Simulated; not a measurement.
# KPbO3 (Pm-3m): charge-density difference against the sublattices from a Python script

Aim: a charge-density difference against the sublattices, for KPbO3 (Pm-3m), run from a script.

Computed with an electronic-structure code through its Python package. Level of theory: DFT LDA, plane waves, PAW.

## Step 1: The structure

Symmetry: Pm-3m, No. 221, cubic system. The conventional cell has a = 4.361 Å, b = 4.361 Å, c = 4.361 Å, α = 90.00°, β = 90.00°, γ = 90.00°. Around K (site symmetry m-3m) lie 12 O at 3.08 Å. Pb (site symmetry m-3m) is surrounded by 6 O at 2.18 Å. Around O (site symmetry 4/mmm) lie 2 Pb at 2.18 Å and 4 K at 3.08 Å.

No structure file is read: the coordinates are typed or built in the script.

## Step 2: The script

File kpbo3_drho.py:

```python
# -*- coding: utf-8 -*-
import dft as az
import numpy as np

XC = "lda"
OCCUPATIONS = "Fermi-Dirac"
SIGMA = 0.1
CUTOFF_EV = 460
MESH = (5, 5, 5)

vectors0 = np.array([
    [4.360784, 0.0, 0.0],
    [0.0, 4.360784, 0.0],
    [0.0, 0.0, 4.360784],
])
sites = [
    ("K", (0.0, 0.0, 0.0)),
    ("Pb", (0.5, 0.5, 0.5)),
    ("O", (0.5, 0.5, 0.0)),
    ("O", (0.5, 0.0, 0.5)),
    ("O", (0.0, 0.5, 0.5)),
]


def crystal_on(cell):
    crystal = az.Crystal(lattice=az.Lattice.of(cell))
    for symbol, position in sites:
        crystal = crystal.atom(symbol, position)
    return crystal


def main():
    def solve(crystal):
        return (
            crystal.calculation()
            .functional(XC)
            .occupations(OCCUPATIONS, width=SIGMA)
            .basis(CUTOFF_EV, grid_basis="typed")
            .kpoints(*MESH)
            .density()
            .run(threads=1)
        )


    whole = solve(crystal_on(vectors0))
    difference = whole.density().channels[0].density_e_per_ang3.copy()
    binding = whole.report["free_energy_ev"]
    for element in ["K", "Pb", "O"]:
        part = az.Crystal(lattice=az.Lattice.of(vectors0))
        for symbol, position in sites:
            if symbol == element:
                part = part.atom(symbol, position)
        alone = solve(part)
        difference -= alone.density().channels[0].density_e_per_ang3
        binding -= alone.report["free_energy_ev"]
        print(f"{element} sublattice: {alone.report['n_electrons']:g} electrons, {alone.report['n_iterations']} iterations")

    voxel = abs(np.linalg.det(vectors0)) / difference.size
    print(f"energy of the crystal less its unpolarised sublattices: {binding / len(sites):.4f} eV/atom")
    print(f"net charge of the difference {difference.sum() * voxel:.5f} e, charge rearranged {0.5 * np.abs(difference).sum() * voxel:.3f} e")
    print(f"extremes {difference.min():.4f} and {difference.max():.4f} e/A^3")
    for (symbol, position) in sites:
        index = tuple(int(round(p * n)) % n for p, n in zip(position, difference.shape))
        print(f"  change of the pseudo-density at the grid point nearest {symbol}: {difference[index]:+.4f} e/A^3")


if __name__ == "__main__":
    main()
```

## Step 3: The calls as engine input

The engine receives this input (first run):

```yaml
crystal:
  lattice:
    - [4.360784, 0.0, 0.0]
    - [0.0, 4.360784, 0.0]
    - [0.0, 0.0, 4.360784]
  atoms:
    - { symbol: K, position: [0.0, 0.0, 0.0] }
    - { symbol: Pb, position: [0.5, 0.5, 0.5] }
    - { symbol: O, position: [0.5, 0.5, 0.0] }
    - { symbol: O, position: [0.5, 0.0, 0.5] }
    - { symbol: O, position: [0.0, 0.5, 0.5] }
basis:
  ecutwfc: 460.0
  fft_grid_basis: typed
kpoints:
  mp_grid:
    grid: [5, 5, 5]
hamiltonian:
  xc: lda
scf:
  occupations:
    method: fermi_dirac
    width: 0.1
output:
  write_density: true
```

## Step 4: Running it

Command:

```
$ python kpbo3_drho.py
```

What it wrote:

```text
K sublattice: 9 electrons, 6 iterations
Pb sublattice: 14 electrons, 6 iterations
O sublattice: 18 electrons, 7 iterations
energy of the crystal less its unpolarised sublattices: -3.9651 eV/atom
net charge of the difference -0.00000 e, charge rearranged 1.214 e
extremes -0.1637 and 0.3987 e/A^3
  change of the pseudo-density at the grid point nearest K: -0.0171 e/A^3
  change of the pseudo-density at the grid point nearest Pb: +0.3987 e/A^3
  change of the pseudo-density at the grid point nearest O: +0.0084 e/A^3
  change of the pseudo-density at the grid point nearest O: +0.0084 e/A^3
  change of the pseudo-density at the grid point nearest O: +0.0084 e/A^3
```

It took 13 s on 1 thread of AMD EPYC 7R43 (Zen 3), shared host; peak memory 0.39 GiB.

## Step 5: What changed from run to run

The engine's inputs for the other runs:

Run 2, against run 1:

```diff
@@ -8,4 +7,0 @@
-    - { symbol: Pb, position: [0.5, 0.5, 0.5] }
-    - { symbol: O, position: [0.5, 0.5, 0.0] }
-    - { symbol: O, position: [0.5, 0.0, 0.5] }
-    - { symbol: O, position: [0.0, 0.5, 0.5] }
```

Run 3, against run 1:

```diff
@@ -7 +6,0 @@
-    - { symbol: K, position: [0.0, 0.0, 0.0] }
@@ -9,3 +7,0 @@
-    - { symbol: O, position: [0.5, 0.5, 0.0] }
-    - { symbol: O, position: [0.5, 0.0, 0.5] }
-    - { symbol: O, position: [0.0, 0.5, 0.5] }
```

Run 4, against run 1:

```diff
@@ -7,2 +6,0 @@
-    - { symbol: K, position: [0.0, 0.0, 0.0] }
-    - { symbol: Pb, position: [0.5, 0.5, 0.5] }
```

## Step 6: What the script built

Run 4 starts from these 3 atoms:

```xyz
3
Lattice="4.361 0.000 0.000 0.000 4.361 0.000 0.000 0.000 4.361" Properties=species:S:1:pos:R:3 pbc="T T T"
O     2.180    2.180    0.000
O     2.180    0.000    2.180
O     0.000    2.180    2.180
```

## Step 7: What each run gave

The 4 runs, in the order started:

| run | system | energy (eV/atom) | volume (Å³/atom) | SCF cycles | CPU time (s) |
| --- | --- | --- | --- | --- | --- |
| 1 | KPbO3 (5 atoms) | -2952.1295 | 16.59 | 7 | 5.7 |
| 2 | K (1 atom) | -1496.1245 | 82.93 | 6 | 1.1 |
| 3 | Pb (1 atom) | -11600.3774 | 82.93 | 6 | 1.5 |
| 4 | O (3 atoms) | -548.1067 | 27.64 | 7 | 1.8 |

Energies are free energies F = E - TS of the smeared occupations. Totals carry meaning only in balanced differences at one level of theory.

## Step 8: What came out

| quantity | value |
| --- | --- |
| crystal less its sublattices | -3.9651 eV/atom |
| runs compared | 4 |

In words: All 4 runs converged, in 6 to 7 cycles. Caveats:
- A cell with an odd number of electrons is run without spin, so a magnetic state may lie lower.
- For a metal this k-point mesh is coarse: on a finer one energies can move by several to tens of meV an atom and pressures by half a GPa or more, differences at one mesh by less.
- Spin-orbit coupling, which matters for elements this heavy, is left out.
- The fields are valence quantities on the plane-wave grid; their values near the nuclei depend on the potentials.
- This cell is a computed structure, which may not be the phase found in nature.
- Charge moved counts every rearrangement, bonding and polarisation too, and is no transfer between atoms; the bare sublattices are artificial references.
